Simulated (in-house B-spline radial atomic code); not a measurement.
# Pm²⁶⁺: excited configurations

Wanted: excitation energies of Pm²⁶⁺ as differences of total energies (ΔSCF).

Method: Dirac-Hartree-Fock, average of configuration, Fermi nucleus, basis-set limit. Code: in-house B-spline radial atomic code version 1.

## (1) Starting point

| Property | Result |
| --- | --- |
| element | promethium (Z = 61) |
| charge | +26 |
| electrons | 35 |
| configuration | [Ar] 3d10 4s2 4p5 |
| Hamiltonian | Dirac-Coulomb |
| nucleus | Fermi, rms radius 4.962 fm |

Outer shells as boxes (Hund's rule):

[Ar] 3d10 4s2 4p5
```
[Ar] core
3d [↑↓][↑↓][↑↓][↑↓][↑↓]
4s [↑↓]
4p [↑↓][↑↓][↑ ]
```

The boxes draw the filling by Hund's rule, which heavy ions in jj coupling don't follow; these runs average over all states of the configuration.

Settings of the run:

```ini
Z = 61
electrons = 35.0
configuration = [Ar] 3d10 4s2 4p5
hamiltonian = dirac
method = hf
spin_polarised = False
nucleus = fermi
rms_radius = 4.961999461404065
mass_number = 145
atomic_mass = 144.912755748
speed_of_light = 137.035999084
```

From the earlier run of the reference: total energy -9703.268342 hartree. Levels, eight at most:

| orbital | occupation | energy (eV) | <r> (bohr) |
| --- | --- | --- | --- |
| 3s1/2 | 2 | -2500.48 | 0.2564 |
| 3p1/2 | 2 | -2323.26 | 0.2465 |
| 3p3/2 | 4 | -2204.91 | 0.2582 |
| 3d3/2 | 4 | -1903.31 | 0.2298 |
| 3d5/2 | 6 | -1877.83 | 0.2335 |
| 4s1/2 | 2 | -1066.31 | 0.5409 |
| 4p1/2 | 1.66667 | -990.97 | 0.5442 |
| 4p3/2 | 3.33333 | -958.03 | 0.5623 |

## (2) Configuration [Ne] 3s2 3p5 3d10 4s2 4p5 7p1

Settings: those of step 1 with these lines changed.

```diff
@@ -2,3 +2,3 @@
 electrons = 35.0
-configuration = [Ar] 3d10 4s2 4p5
+configuration = [Ne] 3s2 3p5 3d10 4s2 4p5 7p1
 hamiltonian = dirac
```

From the run's result record (rounded, not every field):

```text
{
  "status": "converged",
  "scf [iteration, energy, orbital gradient]": [
    [1, -9540.47066779, 11.1],
    [2, -9569.76732754, 8.95],
    [3, -9626.74937905, 1.88],
    [4, -9629.09711872, 1.0],
    [5, -9630.1638628, 0.331],
    [6, -9630.34389236, 0.171],
    [7, -9630.38972399, 0.0192],
    [8, -9630.39026753, 0.00356],
    [9, -9630.39028154, 0.00107],
    [10, -9630.39028236, 0.000167],
    [11, -9630.39028239, 4.29e-05],
    [12, -9630.39028239, 7.63e-06],
    [13, -9630.39028239, 1.49e-06],
    [14, -9630.39028239, 2.93e-07]
  ],
  "energy [hartree]": {"total": -9630.39028239, "kinetic": 10439.4853314, "nuclear": -22374.9575826, "coulomb": 2492.84518646, "exact_exchange": -187.763217705},
  "breit [hartree]": {"gaunt": 9.574762, "retardation": -0.9888985, "frequency_dependence": -0.1205794},
  "qed [hartree]": {"self_energy": 6.820588, "uehling": -1.052844, "wichmann_kroll": 0.03069448},
  "recoil [hartree]": 0.02441072,
  "total_with_corrections [hartree]": -9616.10214952,
  "orbitals [hartree, bohr; first row names the columns]": [
    ["name", "occ", "eps", "<r>"],
    ["1s1/2", 2.0, -1705.4513, 0.023173],
    ["2s1/2", 2.0, -310.22806, 0.098176],
    ["2p1/2", 2.0, -295.05353, 0.082476],
    ["2p3/2", 4.0, -274.33804, 0.088935],
    ["3s1/2", 2.0, -94.058838, 0.25529],
    ["3p1/2", 1.6667, -82.951736, 0.23099],
    ["3p3/2", 3.3333, -78.678948, 0.24174],
    ["3d3/2", 4.0, -72.430556, 0.22787],
    ["3d5/2", 6.0, -71.482581, 0.23148],
    ["4s1/2", 2.0, -40.542041, 0.5339],
    ["4p1/2", 1.6667, -42.691057, 0.54976],
    ["4p3/2", 3.3333, -41.312482, 0.56825],
    ["7p1/2", 0.33333, -9.3954634, 2.1287],
    ["7p3/2", 0.66667, -9.2443913, 2.1641]
  ],
  "sum_r [bohr^k]": {"-1": 366.8114, "1": 10.7956, "2": 8.717517},
  "energy_minus_base [hartree]": 72.8780596,
  "energy_minus_base_with_corrections [hartree]": 72.7758083
}
```

It took 0.74 s on 1 thread, shared host.

energy_minus_base is the energy less that of the reference run.

## (3) [Ar] 3d9 4s2 4p5 4d1

Settings: those of step 2 with these lines changed.

```diff
@@ -2,3 +2,3 @@
 electrons = 35.0
-configuration = [Ne] 3s2 3p5 3d10 4s2 4p5 7p1
+configuration = [Ar] 3d9 4s2 4p5 4d1
 hamiltonian = dirac
```

Results of the run:

```text
{
  "status": "converged",
  "scf [iteration, energy, orbital gradient]": [
    [1, -9579.3370506, 6.07],
    [2, -9661.09813221, 1.18],
    [3, -9664.79318674, 0.455],
    [4, -9665.38118098, 0.177],
    [5, -9665.48449223, 0.0382],
    [6, -9665.48960306, 0.000729],
    [7, -9665.48960417, 1.75e-05],
    [8, -9665.48960417, 5.39e-07]
  ],
  "energy [hartree]": {"total": -9665.48960417, "kinetic": 10479.3343197, "nuclear": -22488.0363945, "coulomb": 2532.79457568, "exact_exchange": -189.582105024},
  "breit [hartree]": {"gaunt": 9.656286, "retardation": -1.00208, "frequency_dependence": -0.123467},
  "qed [hartree]": {"self_energy": 6.825743, "uehling": -1.052847, "wichmann_kroll": 0.03069666},
  "recoil [hartree]": 0.02448422,
  "total_with_corrections [hartree]": -9651.13078823,
  "orbitals [hartree, bohr; first row names the columns]": [
    ["name", "occ", "eps", "<r>"],
    ["1s1/2", 2.0, -1703.7495, 0.023176],
    ["2s1/2", 2.0, -309.01798, 0.098203],
    ["2p1/2", 2.0, -293.80277, 0.082399],
    ["2p3/2", 4.0, -273.11017, 0.088838],
    ["3s1/2", 2.0, -93.10749, 0.25527],
    ["3p1/2", 2.0, -86.609027, 0.24518],
    ["3p3/2", 4.0, -82.207629, 0.2568],
    ["3d3/2", 3.6, -71.407872, 0.22784],
    ["3d5/2", 5.4, -70.456852, 0.23146],
    ["4s1/2", 2.0, -39.627309, 0.53664],
    ["4p1/2", 1.6667, -36.875792, 0.53918],
    ["4p3/2", 3.3333, -35.63785, 0.55717],
    ["4d3/2", 0.4, -31.541746, 0.55551],
    ["4d5/2", 0.6, -31.28894, 0.56079]
  ],
  "sum_r [bohr^k]": {"-1": 368.6652, "1": 9.248939, "2": 3.946629},
  "energy_minus_base [hartree]": 37.7787379,
  "energy_minus_base_with_corrections [hartree]": 37.7471696
}
```

Wall time 0.42 s (1 thread, shared host).

## (4) Configuration [Ar] 3d10 4s1 4p5 8p1

Settings: those of step 3 with these lines changed.

```diff
@@ -2,3 +2,3 @@
 electrons = 35.0
-configuration = [Ar] 3d9 4s2 4p5 4d1
+configuration = [Ar] 3d10 4s1 4p5 8p1
 hamiltonian = dirac
```

Results of the run:

```text
{
  "status": "converged",
  "scf [iteration, energy, orbital gradient]": [
    [1, -9583.45566217, 6.0],
    [2, -9666.72712622, 1.24],
    [3, -9670.31029641, 0.483],
    [4, -9670.88058859, 0.192],
    [5, -9670.98158191, 0.0385],
    [6, -9670.98644334, 0.00057],
    [7, -9670.98644418, 1.77e-05],
    [8, -9670.98644418, 7.26e-07],
    [9, -9670.98644418, 9.18e-09]
  ],
  "energy [hartree]": {"total": -9670.98644418, "kinetic": 10480.5783409, "nuclear": -22491.3462019, "coulomb": 2531.57734322, "exact_exchange": -191.795926463},
  "breit [hartree]": {"gaunt": 9.671532, "retardation": -1.00358, "frequency_dependence": -0.1236777},
  "qed [hartree]": {"self_energy": 6.799513, "uehling": -1.049093, "wichmann_kroll": 0.03058901},
  "recoil [hartree]": 0.02437978,
  "total_with_corrections [hartree]": -9656.63678016,
  "orbitals [hartree, bohr; first row names the columns]": [
    ["name", "occ", "eps", "<r>"],
    ["1s1/2", 2.0, -1703.4578, 0.023175],
    ["2s1/2", 2.0, -308.62432, 0.098251],
    ["2p1/2", 2.0, -293.43707, 0.08243],
    ["2p3/2", 4.0, -272.74827, 0.08888],
    ["3s1/2", 2.0, -93.301153, 0.25654],
    ["3p1/2", 2.0, -86.842914, 0.24619],
    ["3p3/2", 4.0, -82.482513, 0.25787],
    ["3d3/2", 4.0, -71.435835, 0.2294],
    ["3d5/2", 6.0, -70.49609, 0.23307],
    ["4s1/2", 1.0, -40.378852, 0.53706],
    ["4p1/2", 1.6667, -37.416091, 0.5404],
    ["4p3/2", 3.3333, -36.184088, 0.55841],
    ["8p1/2", 0.33333, -6.9471061, 2.8863],
    ["8p3/2", 0.66667, -6.8508523, 2.9274]
  ],
  "sum_r [bohr^k]": {"-1": 368.7194, "1": 11.32899, "2": 12.81857},
  "energy_minus_base [hartree]": 32.2818978,
  "energy_minus_base_with_corrections [hartree]": 32.2411777
}
```

It took 0.77 s on 1 thread, shared host.

Radial density 4πr²n(r) and radial functions P(r) = rR(r):

```csv
r (bohr),4πr²n,4s1/2,4p3/2,8p3/2
0.00238,13.66,0.2063,0.0086,0.0024
0.00370,25.64,0.2793,0.0194,0.0055
0.00574,43.93,0.3567,0.0429,0.0122
0.00892,65.92,0.4126,0.0919,0.0261
0.0139,81.29,0.3916,0.1866,0.0530
0.0215,79.04,0.2170,0.3426,0.0972
0.0334,72.98,-0.1587,0.5448,0.1536
0.0519,93.05,-0.5836,0.6572,0.1820
0.0806,102.5,-0.5740,0.3887,0.0975
0.125,75.57,0.2485,-0.3973,-0.1297
0.195,89.35,0.9941,-0.9594,-0.2424
0.302,52.85,-0.0150,-0.0345,0.1129
0.470,19.99,-1.5760,1.4701,0.2679
0.729,7.733,-1.0661,1.1508,-0.3875
1.13,0.3230,-0.1475,0.1989,0.3318
1.76,0.1357,-0.0024,0.0044,-0.3477
2.73,0.1980,0.0000,0.0000,0.4221
4.25,0.1264,0.0000,0.0000,0.3642
6.60,1.100e-05,0.0000,0.0000,0.0035
10.2,1.291e-09,0.0000,0.0000,0.0000
```

On the record's full grid the radial density has clear maxima near r = 0.017, 0.065, 0.20, 2.2, 3.4 bohr.

## (5) [Ar] 3d10 4s2 4p4 5p1

Settings: those of step 4 with these lines changed.

```diff
@@ -2,3 +2,3 @@
 electrons = 35.0
-configuration = [Ar] 3d10 4s1 4p5 8p1
+configuration = [Ar] 3d10 4s2 4p4 5p1
 hamiltonian = dirac
```

Results of the run:

```text
{
  "status": "converged",
  "scf [iteration, energy, orbital gradient]": [
    [1, -9600.9251874, 5.9],
    [2, -9683.5036089, 1.24],
    [3, -9687.16546728, 0.482],
    [4, -9687.74381681, 0.192],
    [5, -9687.84495759, 0.0392],
    [6, -9687.84999925, 0.000452],
    [7, -9687.8499998, 2.79e-05],
    [8, -9687.8499998, 7.13e-07],
    [9, -9687.8499998, 2.14e-08]
  ],
  "energy [hartree]": {"total": -9687.8499998, "kinetic": 10500.231198, "nuclear": -22553.7368599, "coulomb": 2558.44239699, "exact_exchange": -192.786734928},
  "breit [hartree]": {"gaunt": 9.674944, "retardation": -1.002697, "frequency_dependence": -0.1228045},
  "qed [hartree]": {"self_energy": 6.821794, "uehling": -1.052449, "wichmann_kroll": 0.03068468},
  "recoil [hartree]": 0.02446481,
  "total_with_corrections [hartree]": -9673.47606317,
  "orbitals [hartree, bohr; first row names the columns]": [
    ["name", "occ", "eps", "<r>"],
    ["1s1/2", 2.0, -1702.6065, 0.023175],
    ["2s1/2", 2.0, -307.82908, 0.098239],
    ["2p1/2", 2.0, -292.60609, 0.082435],
    ["2p3/2", 4.0, -271.91964, 0.088887],
    ["3s1/2", 2.0, -92.574917, 0.25627],
    ["3p1/2", 2.0, -86.060712, 0.2463],
    ["3p3/2", 4.0, -81.704715, 0.25802],
    ["3d3/2", 4.0, -70.649828, 0.22953],
    ["3d5/2", 6.0, -69.711455, 0.23322],
    ["4s1/2", 2.0, -39.529903, 0.5386],
    ["4p1/2", 1.3333, -36.875446, 0.54098],
    ["4p3/2", 2.6667, -35.653095, 0.55895],
    ["5p1/2", 0.33333, -20.497342, 0.96739],
    ["5p3/2", 0.66667, -20.00982, 0.99195]
  ],
  "sum_r [bohr^k]": {"-1": 369.7422, "1": 9.390703, "2": 4.419544},
  "energy_minus_base [hartree]": 15.4183422,
  "energy_minus_base_with_corrections [hartree]": 15.4018947
}
```

Wall time 0.42 s (1 thread, shared host).

## (6) Run with [Ar] 3d10 4s2 4p4 8p1

Settings: those of step 5 with these lines changed.

```diff
@@ -2,3 +2,3 @@
 electrons = 35.0
-configuration = [Ar] 3d10 4s2 4p4 5p1
+configuration = [Ar] 3d10 4s2 4p4 8p1
 hamiltonian = dirac
```

Results of the run:

```text
{
  "status": "converged",
  "scf [iteration, energy, orbital gradient]": [
    [1, -9586.9834599, 5.84],
    [2, -9670.46300565, 1.19],
    [3, -9673.90301399, 0.466],
    [4, -9674.45675248, 0.187],
    [5, -9674.55634226, 0.0372],
    [6, -9674.5609444, 0.000521],
    [7, -9674.56094506, 2.7e-05],
    [8, -9674.56094506, 8.69e-07],
    [9, -9674.56094506, 9.86e-09]
  ],
  "energy [hartree]": {"total": -9674.56094506, "kinetic": 10486.4742627, "nuclear": -22501.4648393, "coulomb": 2532.96782429, "exact_exchange": -192.538192719},
  "breit [hartree]": {"gaunt": 9.663293, "retardation": -1.000659, "frequency_dependence": -0.1225645},
  "qed [hartree]": {"self_energy": 6.821622, "uehling": -1.052491, "wichmann_kroll": 0.03068569},
  "recoil [hartree]": 0.02444346,
  "total_with_corrections [hartree]": -9660.19661562,
  "orbitals [hartree, bohr; first row names the columns]": [
    ["name", "occ", "eps", "<r>"],
    ["1s1/2", 2.0, -1703.4532, 0.023175],
    ["2s1/2", 2.0, -308.62599, 0.098233],
    ["2p1/2", 2.0, -293.40957, 0.08243],
    ["2p3/2", 4.0, -272.71966, 0.088881],
    ["3s1/2", 2.0, -93.310802, 0.25618],
    ["3p1/2", 2.0, -86.797344, 0.24622],
    ["3p3/2", 4.0, -82.437644, 0.25792],
    ["3d3/2", 4.0, -71.396246, 0.2294],
    ["3d5/2", 6.0, -70.456691, 0.23309],
    ["4s1/2", 2.0, -40.168601, 0.53777],
    ["4p1/2", 1.3333, -37.509649, 0.54025],
    ["4p3/2", 2.6667, -36.28183, 0.55807],
    ["8p1/2", 0.33333, -6.9455849, 2.8869],
    ["8p3/2", 0.66667, -6.8495058, 2.9279]
  ],
  "sum_r [bohr^k]": {"-1": 368.8853, "1": 11.31413, "2": 12.8013},
  "energy_minus_base [hartree]": 28.707397,
  "energy_minus_base_with_corrections [hartree]": 28.6813422
}
```

Wall time 0.71 s (1 thread, shared host).

## (7) Energies above the reference

| net move | configuration | energy above the reference (eV) | with Breit, QED, recoil (eV) | largest <r> (bohr) |
| --- | --- | --- | --- | --- |
| 4p → 5p | [Ar] 3d10 4s2 4p4 5p1 | 419.55 | 419.11 | 0.992 |
| 4p → 8p | [Ar] 3d10 4s2 4p4 8p1 | 781.17 | 780.46 | 2.93 |
| 4s → 8p | [Ar] 3d10 4s1 4p5 8p1 | 878.44 | 877.33 | 2.93 |
| 3d → 4d | [Ar] 3d9 4s2 4p5 4d1 | 1028.01 | 1027.15 | 0.561 |
| 3p → 7p | [Ne] 3s2 3p5 3d10 4s2 4p5 7p1 | 1983.11 | 1980.33 | 2.16 |

Quantum defects of the promoted electron, δ = n − ζ/√(−2ε) with ζ = 27 and ε its orbital energy in hartree:

| promotion | δ |
| --- | --- |
| 4p → 5p | 0.749 |
| 4p → 8p | 0.722 |
| 4s → 8p | 0.723 |
| 3p → 7p | 0.738 |

**Reading.** At the bottom stands 4p → 5p (419.55 eV), at the top 3p → 7p (1983.11 eV). Koopmans' estimate of the ionisation threshold is 958.03 eV; 2 configurations exceed it by over 2 % and could autoionise. Two partly filled shells share a symmetry and can mix in the average, which may lower the energy, for: 4p → 5p; 4p → 8p; 4s → 8p; 3d → 4d; 3p → 7p. These are averages over configurations, without correlation, not spectroscopic levels.
